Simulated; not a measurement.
# AlGaHO (quartet): wB97M-V, B2PLYP, RPA-PBE over vertical spin and charge gaps and displaced geometries, cc-pVDZ

Aim: run AlGaHO (quartet) with these functionals over vertical spin and charge gaps and displaced geometries, and hold them against the top wave-function level at the same points.

Computed with an electronic-structure code, Gaussian basis. Level: cc-pVDZ, all electrons in the functionals, frozen cores in the correlation of double hybrids and RPA.

To be run: wB97M-V, B2PLYP, RPA-PBE, at charge 0, quartet; charge 0, doublet; charge 0, sextet; charge 1, triplet; charge 1, quintet; displaced geometry v1; displaced geometry v2.

29 further runs of the same task are left out: 15 that didn't finish, 14 set aside as unsound or not needed.

## 1. What is computed

The geometry is a PBE0/def2-TZVP stationary point (not a proven minimum). No spin-orbit coupling is included. The filled d shell of Ga may be among the frozen orbitals whatever the setting's name suggests; the logs give the count.

4 atoms, charge 0, spin multiplicity 4.

Atoms are counted from 1 here; the program's logs count them from 0.

Bond lengths: Al1–Ga2 2.296 Å, Ga2–O3 1.723 Å, O3–H4 0.948 Å. Angles: Al1–Ga2–O3 180.0°, Ga2–O3–H4 180.0°.

No dispersion term is added; wB97M-V holds VV10 nonlocal correlation.

The geometry shown and the zero of energy belong to the point charge 0, quartet. The yardstick, UCCSDT(Q), and other wave-function levels (R restricted, U unrestricted, valence and pair active spaces) come from earlier runs.

## 2. wB97M-V, charge 0, quartet

Input file in.yaml:

```yaml
crystal:
  periodic: [false, false, false]
  atoms:
    - {symbol: Al, position_ang: [0.000000, 0.000000, -2.820900]}
    - {symbol: Ga, position_ang: [0.000000, 0.000000, -0.524600]}
    - {symbol: O, position_ang: [0.000000, 0.000000, 1.198800]}
    - {symbol: H, position_ang: [0.000000, 0.000000, 2.146700]}
basis:
  gaussian: {orbitals: cc-pVDZ}
magnetization: {spin_polarized: true, initial_magnetization: 3}
hamiltonian: {xc: {name: wB97M-V}}
output: {forces: true, orbitals: {seedname: orbitals}}
```

Run with:

```bash
$ dft run in.yaml --threads 1 --pin off --events-out ev --progress --plain --max-ram 2393MiB
```

The log of the run, shortened:

```text
Functional definition: wB97M-V
  name "wB97M-V"
  cite "Mardirossian & Head-Gordon, J. Chem. Phys. 144, 214110 (2016) doi:10.1063/1.4952647"
  cite "Becke, J. Chem. Phys. 107, 8554 (1997) doi:10.1063/1.475007"
  cite "Vydrov & Van Voorhis, J. Chem. Phys. 133, 244103 (2010) doi:10.1063/1.3521275"
  # Of w^i u^j: cxij and so on, Table III.
[...]
  gx(w, u) = 1 - cx + cx01*u + cx10*w
  gss(w, u) = css00 + css04*u^4 + css10*w + css20*w^2 + css43*w^4*u^3
  gos(w, u) = cos00 + cos10*w + (cos20 + cos21*u)*w^2 + (cos60 + cos61*u)*w^6
[...]
      + integral(e_c_pw_mod_opposite_spin*gos(b97_w_opposite, b97_u_opposite)) + vv10(b, c)
677 factors; integrals over basis functions are off by at most 1.4e-3 eV
190 factors; integrals over basis functions are off by at most 1.4e-5 eV
[...]
mean field -61031.10540582 eV, -2242.8517552948 hartree, gradient 7.4e-5 eV, S^2 3.752834; 0 other end points of the search recorded, 0 dependent functions left out
[...]
reference -61031.10544216 eV, -2242.8517566304 hartree; 28, 25 occupied and 36, 39 virtual orbitals, 677 factors
Total energy: -61031.10544216 eV, -2242.8517566304 hartree
Atom 0 at     0.000000     0.000000    -2.820900 Å, force     0.000000    -0.000000     0.091442 eV/Å
Atom 1 at     0.000000     0.000000    -0.524600 Å, force    -0.000000     0.000000    -0.480117 eV/Å
Atom 2 at     0.000000     0.000000     1.198800 Å, force    -0.000000     0.000000     0.125221 eV/Å
Atom 3 at     0.000000     0.000000     2.146700 Å, force     0.000000    -0.000000     0.263454 eV/Å
Dipole moment:    -0.000000     0.000000     0.228086 e Å
```

Run time: 29 s. Hardware: 1 thread of Intel Xeon at 2.50GHz, shared host; peak memory 0.3 GiB.

From the report: ⟨S²⟩ of the determinant 3.753 (pure quartet: 3.75).

## 3. wB97M-V, charge 0, doublet

Edit in.yaml of step 2 so:

```diff
@@ -9,3 +9,3 @@
   gaussian: {orbitals: cc-pVDZ}
-magnetization: {spin_polarized: true, initial_magnetization: 3}
+magnetization: {spin_polarized: true, initial_magnetization: 1}
 hamiltonian: {xc: {name: wB97M-V}}
```

The command is unchanged.

The log of the run, shortened:

```text
Functional definition: wB97M-V
  name "wB97M-V"
  cite "Mardirossian & Head-Gordon, J. Chem. Phys. 144, 214110 (2016) doi:10.1063/1.4952647"
  cite "Becke, J. Chem. Phys. 107, 8554 (1997) doi:10.1063/1.475007"
  cite "Vydrov & Van Voorhis, J. Chem. Phys. 133, 244103 (2010) doi:10.1063/1.3521275"
  # Of w^i u^j: cxij and so on, Table III.
[...]
  gx(w, u) = 1 - cx + cx01*u + cx10*w
  gss(w, u) = css00 + css04*u^4 + css10*w + css20*w^2 + css43*w^4*u^3
  gos(w, u) = cos00 + cos10*w + (cos20 + cos21*u)*w^2 + (cos60 + cos61*u)*w^6
[...]
      + integral(e_c_pw_mod_opposite_spin*gos(b97_w_opposite, b97_u_opposite)) + vv10(b, c)
677 factors; integrals over basis functions are off by at most 1.4e-3 eV
190 factors; integrals over basis functions are off by at most 1.4e-5 eV
[...]
mean field -61032.38127293 eV, -2242.8986425463 hartree, gradient 3.2e-5 eV, S^2 0.751328; 1 other end points of the search recorded, 0 dependent functions left out
[...]
reference -61032.38131042 eV, -2242.8986439240 hartree; 27, 26 occupied and 37, 38 virtual orbitals, 677 factors
Total energy: -61032.38131042 eV, -2242.8986439240 hartree
Atom 0 at     0.000000     0.000000    -2.820900 Å, force     0.000000    -0.000000    -2.742513 eV/Å
Atom 1 at     0.000000     0.000000    -0.524600 Å, force    -0.000000     0.000000     1.693185 eV/Å
Atom 2 at     0.000000     0.000000     1.198800 Å, force     0.000000     0.000000     0.633828 eV/Å
Atom 3 at     0.000000     0.000000     2.146700 Å, force    -0.000000    -0.000000     0.415500 eV/Å
Dipole moment:    -0.000000     0.000000     0.439170 e Å
```

Run time: 31 s. Hardware: 1 thread of Intel Xeon at 2.50GHz, shared host; peak memory 0.3 GiB.

From the report: ⟨S²⟩ of the determinant 0.751 (pure doublet: 0.75).

From charge 0, quartet: -1.276 eV.

## 4. wB97M-V, charge 0, sextet

Edit in.yaml of step 3 so:

```diff
@@ -9,4 +9,4 @@
   gaussian: {orbitals: cc-pVDZ}
-magnetization: {spin_polarized: true, initial_magnetization: 1}
+magnetization: {spin_polarized: true, initial_magnetization: 5}
 hamiltonian: {xc: {name: wB97M-V}}
-output: {forces: true, orbitals: {seedname: orbitals}}
+output: {orbitals: {seedname: orbitals}}
```

The command is unchanged.

The log of the run, shortened:

```text
Functional definition: wB97M-V
  name "wB97M-V"
  cite "Mardirossian & Head-Gordon, J. Chem. Phys. 144, 214110 (2016) doi:10.1063/1.4952647"
  cite "Becke, J. Chem. Phys. 107, 8554 (1997) doi:10.1063/1.475007"
  cite "Vydrov & Van Voorhis, J. Chem. Phys. 133, 244103 (2010) doi:10.1063/1.3521275"
  # Of w^i u^j: cxij and so on, Table III.
[...]
  gx(w, u) = 1 - cx + cx01*u + cx10*w
  gss(w, u) = css00 + css04*u^4 + css10*w + css20*w^2 + css43*w^4*u^3
  gos(w, u) = cos00 + cos10*w + (cos20 + cos21*u)*w^2 + (cos60 + cos61*u)*w^6
[...]
      + integral(e_c_pw_mod_opposite_spin*gos(b97_w_opposite, b97_u_opposite)) + vv10(b, c)
677 factors; integrals over basis functions are off by at most 1.4e-3 eV
190 factors; integrals over basis functions are off by at most 1.4e-5 eV
[...]
mean field -61024.09881634 eV, -2242.5942678806 hartree, gradient 2.7e-5 eV, S^2 8.752272; 2 other end points of the search recorded, 0 dependent functions left out
reference -61024.09884969 eV, -2242.5942691062 hartree; 29, 24 occupied and 35, 40 virtual orbitals, 677 factors
Total energy: -61024.09884969 eV, -2242.5942691062 hartree
```

It took 32 s on 1 thread of Intel Xeon at 2.50GHz, shared host; peak memory 0.31 GiB.

From the report: ⟨S²⟩ of the determinant 8.752 (pure sextet: 8.75).

From charge 0, quartet: +7.007 eV.

## 5. wB97M-V, charge 1, triplet

Edit in.yaml of step 4 so:

```diff
@@ -9,4 +9,5 @@
   gaussian: {orbitals: cc-pVDZ}
-magnetization: {spin_polarized: true, initial_magnetization: 5}
+total_charge: 1
+magnetization: {spin_polarized: true, initial_magnetization: 2}
 hamiltonian: {xc: {name: wB97M-V}}
-output: {orbitals: {seedname: orbitals}}
+output: {forces: true, orbitals: {seedname: orbitals}}
```

Same command.

The log of the run, shortened:

```text
Functional definition: wB97M-V
  name "wB97M-V"
  cite "Mardirossian & Head-Gordon, J. Chem. Phys. 144, 214110 (2016) doi:10.1063/1.4952647"
  cite "Becke, J. Chem. Phys. 107, 8554 (1997) doi:10.1063/1.475007"
  cite "Vydrov & Van Voorhis, J. Chem. Phys. 133, 244103 (2010) doi:10.1063/1.3521275"
  # Of w^i u^j: cxij and so on, Table III.
[...]
  gx(w, u) = 1 - cx + cx01*u + cx10*w
  gss(w, u) = css00 + css04*u^4 + css10*w + css20*w^2 + css43*w^4*u^3
  gos(w, u) = cos00 + cos10*w + (cos20 + cos21*u)*w^2 + (cos60 + cos61*u)*w^6
[...]
      + integral(e_c_pw_mod_opposite_spin*gos(b97_w_opposite, b97_u_opposite)) + vv10(b, c)
677 factors; integrals over basis functions are off by at most 1.4e-3 eV
190 factors; integrals over basis functions are off by at most 1.4e-5 eV
[...]
mean field -61024.59046824 eV, -2242.6123357547 hartree, gradient 7.2e-5 eV, S^2 2.002623; 0 other end points of the search recorded, 0 dependent functions left out
[...]
reference -61024.59050828 eV, -2242.6123372261 hartree; 27, 25 occupied and 37, 39 virtual orbitals, 677 factors
Total energy: -61024.59050828 eV, -2242.6123372261 hartree
Atom 0 at     0.000000     0.000000    -2.820900 Å, force     0.000000    -0.000000    -1.288441 eV/Å
Atom 1 at     0.000000     0.000000    -0.524600 Å, force    -0.000000     0.000000     2.357712 eV/Å
Atom 2 at     0.000000     0.000000     1.198800 Å, force     0.000000     0.000000    -1.753756 eV/Å
Atom 3 at     0.000000     0.000000     2.146700 Å, force    -0.000000    -0.000000     0.684485 eV/Å
Dipole moment:    -0.000000     0.000000    -0.817389 e Å
```

Run time: 29 s. Hardware: 1 thread of Intel Xeon at 2.50GHz, shared host; peak memory 0.3 GiB.

From the report: ⟨S²⟩ of the determinant 2.003 (pure triplet: 2.00).

From charge 0, quartet: +6.515 eV.

## 6. wB97M-V, charge 1, quintet

Edit in.yaml of step 5 so:

```diff
@@ -10,3 +10,3 @@
 total_charge: 1
-magnetization: {spin_polarized: true, initial_magnetization: 2}
+magnetization: {spin_polarized: true, initial_magnetization: 4}
 hamiltonian: {xc: {name: wB97M-V}}
```

The command is unchanged.

The log of the run, shortened:

```text
Functional definition: wB97M-V
  name "wB97M-V"
  cite "Mardirossian & Head-Gordon, J. Chem. Phys. 144, 214110 (2016) doi:10.1063/1.4952647"
  cite "Becke, J. Chem. Phys. 107, 8554 (1997) doi:10.1063/1.475007"
  cite "Vydrov & Van Voorhis, J. Chem. Phys. 133, 244103 (2010) doi:10.1063/1.3521275"
  # Of w^i u^j: cxij and so on, Table III.
[...]
  gx(w, u) = 1 - cx + cx01*u + cx10*w
  gss(w, u) = css00 + css04*u^4 + css10*w + css20*w^2 + css43*w^4*u^3
  gos(w, u) = cos00 + cos10*w + (cos20 + cos21*u)*w^2 + (cos60 + cos61*u)*w^6
[...]
      + integral(e_c_pw_mod_opposite_spin*gos(b97_w_opposite, b97_u_opposite)) + vv10(b, c)
677 factors; integrals over basis functions are off by at most 1.4e-3 eV
190 factors; integrals over basis functions are off by at most 1.4e-5 eV
[...]
mean field -61019.82386743 eV, -2242.4371664061 hartree, gradient 2.4e-5 eV, S^2 6.009114; 5 other end points of the search recorded, 0 dependent functions left out
[...]
reference -61019.82390392 eV, -2242.4371677470 hartree; 28, 24 occupied and 36, 40 virtual orbitals, 677 factors
Total energy: -61019.82390392 eV, -2242.4371677470 hartree
Atom 0 at     0.000000     0.000000    -2.820900 Å, force     0.000000    -0.000000     0.259757 eV/Å
Atom 1 at     0.000000     0.000000    -0.524600 Å, force    -0.000000    -0.000000    -6.894861 eV/Å
Atom 2 at     0.000000     0.000000     1.198800 Å, force    -0.000000     0.000000     4.518395 eV/Å
Atom 3 at     0.000000     0.000000     2.146700 Å, force     0.000000    -0.000000     2.116709 eV/Å
Dipole moment:    -0.000000     0.000000     0.475480 e Å
```

Wall time 60 s (1 thread of Intel Xeon at 2.50GHz, shared host); peak memory 0.31 GiB.

From the report: ⟨S²⟩ of the determinant 6.009 (pure quintet: 6.00).

From charge 0, quartet: +11.282 eV.

## 7. wB97M-V, displaced geometry v1

Input file in.yaml:

```yaml
crystal:
  periodic: [false, false, false]
  atoms:
    - {symbol: Al, position_ang: [0.002337, -0.001845, -2.798679]}
    - {symbol: Ga, position_ang: [0.001504, -0.017987, -0.513532]}
    - {symbol: O, position_ang: [0.049468, 0.041323, 1.167255]}
    - {symbol: H, position_ang: [-0.053309, -0.021491, 2.144957]}
basis:
  gaussian: {orbitals: cc-pVDZ}
magnetization: {spin_polarized: true, initial_magnetization: 3}
hamiltonian: {xc: {name: wB97M-V}}
output: {forces: true, orbitals: {seedname: orbitals}}
```

Launched as before.

The log of the run, shortened:

```text
Functional definition: wB97M-V
  name "wB97M-V"
  cite "Mardirossian & Head-Gordon, J. Chem. Phys. 144, 214110 (2016) doi:10.1063/1.4952647"
  cite "Becke, J. Chem. Phys. 107, 8554 (1997) doi:10.1063/1.475007"
  cite "Vydrov & Van Voorhis, J. Chem. Phys. 133, 244103 (2010) doi:10.1063/1.3521275"
  # Of w^i u^j: cxij and so on, Table III.
[...]
  gx(w, u) = 1 - cx + cx01*u + cx10*w
  gss(w, u) = css00 + css04*u^4 + css10*w + css20*w^2 + css43*w^4*u^3
  gos(w, u) = cos00 + cos10*w + (cos20 + cos21*u)*w^2 + (cos60 + cos61*u)*w^6
[...]
      + integral(e_c_pw_mod_opposite_spin*gos(b97_w_opposite, b97_u_opposite)) + vv10(b, c)
679 factors; integrals over basis functions are off by at most 1.3e-3 eV
190 factors; integrals over basis functions are off by at most 1.4e-5 eV
[...]
mean field -61031.04442826 eV, -2242.8495144109 hartree, gradient 5.1e-5 eV, S^2 3.752732; 0 other end points of the search recorded, 0 dependent functions left out
[...]
reference -61031.04446444 eV, -2242.8495157405 hartree; 28, 25 occupied and 36, 39 virtual orbitals, 679 factors
Total energy: -61031.04446444 eV, -2242.8495157405 hartree
Atom 0 at     0.002337    -0.001845    -2.798679 Å, force    -0.005263    -0.014933    -0.047164 eV/Å
Atom 1 at     0.001504    -0.017987    -0.513532 Å, force    -0.115445    -0.088802    -1.879364 eV/Å
Atom 2 at     0.049468     0.041323     1.167255 Å, force     0.070850     0.093803     3.593198 eV/Å
Atom 3 at    -0.053309    -0.021491     2.144957 Å, force     0.049859     0.009932    -1.666670 eV/Å
Dipole moment:    -0.046492    -0.032770     0.309522 e Å
```

It took 30 s on 1 thread of Intel Xeon at 2.50GHz, shared host; peak memory 0.3 GiB.

From the report: ⟨S²⟩ of the determinant 3.753 (pure quartet: 3.75).

From charge 0, quartet: +0.061 eV.

## 8. wB97M-V, displaced geometry v2

Input file in.yaml:

```yaml
crystal:
  periodic: [false, false, false]
  atoms:
    - {symbol: Al, position_ang: [0.064568, 0.023749, -2.830059]}
    - {symbol: Ga, position_ang: [-0.100306, 0.032123, -0.522165]}
    - {symbol: O, position_ang: [-0.023685, -0.000301, 1.193055]}
    - {symbol: H, position_ang: [0.059423, -0.055571, 2.159169]}
basis:
  gaussian: {orbitals: cc-pVDZ}
magnetization: {spin_polarized: true, initial_magnetization: 3}
hamiltonian: {xc: {name: wB97M-V}}
output: {orbitals: {seedname: orbitals}}
```

The command is unchanged.

The log of the run, shortened:

```text
Functional definition: wB97M-V
  name "wB97M-V"
  cite "Mardirossian & Head-Gordon, J. Chem. Phys. 144, 214110 (2016) doi:10.1063/1.4952647"
  cite "Becke, J. Chem. Phys. 107, 8554 (1997) doi:10.1063/1.475007"
  cite "Vydrov & Van Voorhis, J. Chem. Phys. 133, 244103 (2010) doi:10.1063/1.3521275"
  # Of w^i u^j: cxij and so on, Table III.
[...]
  gx(w, u) = 1 - cx + cx01*u + cx10*w
  gss(w, u) = css00 + css04*u^4 + css10*w + css20*w^2 + css43*w^4*u^3
  gos(w, u) = cos00 + cos10*w + (cos20 + cos21*u)*w^2 + (cos60 + cos61*u)*w^6
[...]
      + integral(e_c_pw_mod_opposite_spin*gos(b97_w_opposite, b97_u_opposite)) + vv10(b, c)
677 factors; integrals over basis functions are off by at most 1.4e-3 eV
190 factors; integrals over basis functions are off by at most 1.4e-5 eV
[...]
mean field -61031.08246402 eV, -2242.8509121994 hartree, gradient 4.1e-5 eV, S^2 3.752928; 0 other end points of the search recorded, 0 dependent functions left out
reference -61031.08250019 eV, -2242.8509135285 hartree; 28, 25 occupied and 36, 39 virtual orbitals, 677 factors
Total energy: -61031.08250019 eV, -2242.8509135285 hartree
```

It took 30 s on 1 thread of Intel Xeon at 2.50GHz, shared host; peak memory 0.3 GiB.

From the report: ⟨S²⟩ of the determinant 3.753 (pure quartet: 3.75).

From charge 0, quartet: +0.023 eV.

## 9. B2PLYP, charge 0, quartet

Input file in.yaml:

```yaml
crystal:
  periodic: [false, false, false]
  atoms:
    - {symbol: Al, position_ang: [0.000000, 0.000000, -2.820900]}
    - {symbol: Ga, position_ang: [0.000000, 0.000000, -0.524600]}
    - {symbol: O, position_ang: [0.000000, 0.000000, 1.198800]}
    - {symbol: H, position_ang: [0.000000, 0.000000, 2.146700]}
basis:
  gaussian: {orbitals: cc-pVDZ}
magnetization: {spin_polarized: true, initial_magnetization: 3}
hamiltonian: {xc: {name: B2PLYP}}
correlation: {electrons: outside_noble_gas}
```

Same command.

The log of the run, shortened:

```text
Functional definition: B2PLYP
  name "B2PLYP"
  cite "Grimme, J. Chem. Phys. 124, 034108 (2006) doi:10.1063/1.2148954"
  cite "Becke, Phys. Rev. A 38, 3098 (1988) doi:10.1103/PhysRevA.38.3098"
  cite "Lee, Yang & Parr, Phys. Rev. B 37, 785 (1988) doi:10.1103/PhysRevB.37.785"
[...]
677 factors; integrals over basis functions are off by at most 1.4e-3 eV
[...]
mean field -61016.30276115 eV, -2242.3077681366 hartree, gradient 3.8e-6 eV, S^2 3.752953; 2 other end points of the search recorded, 0 dependent functions left out
20 core orbitals not correlated, not the lowest: weight in the atoms' cores, before any rotation towards them, 0.812 or more for the frozen orbitals, at most 0.174 for the correlated occupied ones
reference -61016.30288536 eV, -2242.3077727014 hartree; 8, 5 occupied and 36, 39 virtual orbitals, 677 factors
second order -9.06513200 eV of doubles, -0.00000000 eV of singles
Total energy: -61018.75047100 eV, -2242.3977198146 hartree
```

Run time: 15 s. Hardware: 1 thread of Intel Xeon at 2.50GHz, shared host.

From the report: ⟨S²⟩ of the determinant 3.753 (pure quartet: 3.75).

## 10. B2PLYP, charge 0, doublet

Edit in.yaml of step 9 so:

```diff
@@ -9,3 +9,3 @@
   gaussian: {orbitals: cc-pVDZ}
-magnetization: {spin_polarized: true, initial_magnetization: 3}
+magnetization: {spin_polarized: true, initial_magnetization: 1}
 hamiltonian: {xc: {name: B2PLYP}}
```

Launched as before.

The log of the run, shortened:

```text
Functional definition: B2PLYP
  name "B2PLYP"
  cite "Grimme, J. Chem. Phys. 124, 034108 (2006) doi:10.1063/1.2148954"
  cite "Becke, Phys. Rev. A 38, 3098 (1988) doi:10.1103/PhysRevA.38.3098"
  cite "Lee, Yang & Parr, Phys. Rev. B 37, 785 (1988) doi:10.1103/PhysRevB.37.785"
[...]
677 factors; integrals over basis functions are off by at most 1.4e-3 eV
[...]
mean field -61017.22860057 eV, -2242.3417921080 hartree, gradient 8.2e-6 eV, S^2 0.756431; 4 other end points of the search recorded, 0 dependent functions left out
20 core orbitals not correlated, not the lowest: weight in the atoms' cores, before any rotation towards them, 0.838 or more for the frozen orbitals, at most 0.156 for the correlated occupied ones
reference -61017.22872769 eV, -2242.3417967795 hartree; 7, 6 occupied and 37, 38 virtual orbitals, 677 factors
second order -9.56533086 eV of doubles, -0.00000000 eV of singles
Total energy: -61019.81136702 eV, -2242.4367070243 hartree
```

Run time: 18 s. Hardware: 1 thread of Intel Xeon at 2.50GHz, shared host.

From the report: ⟨S²⟩ of the determinant 0.756 (pure doublet: 0.75).

From charge 0, quartet: -1.061 eV.

## 11. B2PLYP, charge 0, sextet

Edit in.yaml of step 10 so:

```diff
@@ -9,3 +9,3 @@
   gaussian: {orbitals: cc-pVDZ}
-magnetization: {spin_polarized: true, initial_magnetization: 1}
+magnetization: {spin_polarized: true, initial_magnetization: 5}
 hamiltonian: {xc: {name: B2PLYP}}
```

Same command.

The log of the run, shortened:

```text
Functional definition: B2PLYP
  name "B2PLYP"
  cite "Grimme, J. Chem. Phys. 124, 034108 (2006) doi:10.1063/1.2148954"
  cite "Becke, Phys. Rev. A 38, 3098 (1988) doi:10.1103/PhysRevA.38.3098"
  cite "Lee, Yang & Parr, Phys. Rev. B 37, 785 (1988) doi:10.1103/PhysRevB.37.785"
[...]
677 factors; integrals over basis functions are off by at most 1.4e-3 eV
[...]
mean field -61009.81546722 eV, -2242.0693644822 hartree, gradient 5.2e-6 eV, S^2 8.753577; 6 other end points of the search recorded, 0 dependent functions left out
20 core orbitals not correlated, not the lowest: weight in the atoms' cores, before any rotation towards them, 0.903 or more for the frozen orbitals, at most 0.061 for the correlated occupied ones
reference -61009.81559610 eV, -2242.0693692184 hartree; 9, 4 occupied and 35, 40 virtual orbitals, 677 factors
second order -7.66781999 eV of doubles, -0.00000000 eV of singles
Total energy: -61011.88590750 eV, -2242.1454517590 hartree
```

Wall time 14 s (1 thread of Intel Xeon at 2.50GHz, shared host).

From the report: ⟨S²⟩ of the determinant 8.754 (pure sextet: 8.75).

From charge 0, quartet: +6.865 eV.

## 12. B2PLYP, charge 1, triplet

Edit in.yaml of step 11 so:

```diff
@@ -9,3 +9,4 @@
   gaussian: {orbitals: cc-pVDZ}
-magnetization: {spin_polarized: true, initial_magnetization: 5}
+total_charge: 1
+magnetization: {spin_polarized: true, initial_magnetization: 2}
 hamiltonian: {xc: {name: B2PLYP}}
```

Launched as before.

The log of the run, shortened:

```text
Functional definition: B2PLYP
  name "B2PLYP"
  cite "Grimme, J. Chem. Phys. 124, 034108 (2006) doi:10.1063/1.2148954"
  cite "Becke, Phys. Rev. A 38, 3098 (1988) doi:10.1103/PhysRevA.38.3098"
  cite "Lee, Yang & Parr, Phys. Rev. B 37, 785 (1988) doi:10.1103/PhysRevB.37.785"
[...]
677 factors; integrals over basis functions are off by at most 1.4e-3 eV
[...]
mean field -61009.89924096 eV, -2242.0724431104 hartree, gradient 8.4e-6 eV, S^2 2.004356; 0 other end points of the search recorded, 0 dependent functions left out
20 core orbitals not correlated, not the lowest: weight in the atoms' cores, before any rotation towards them, 0.663 or more for the frozen orbitals, at most 0.329 for the correlated occupied ones
reference -61009.89937220 eV, -2242.0724479332 hartree; 7, 5 occupied and 37, 39 virtual orbitals, 677 factors
second order -8.68545919 eV of doubles, -0.00000000 eV of singles
Total energy: -61012.24444618 eV, -2242.1586278125 hartree
```

Run time: 10 s. Hardware: 1 thread of Intel Xeon at 2.50GHz, shared host.

From the report: ⟨S²⟩ of the determinant 2.004 (pure triplet: 2.00).

From charge 0, quartet: +6.506 eV.

(Continued in part 2 of 2.)
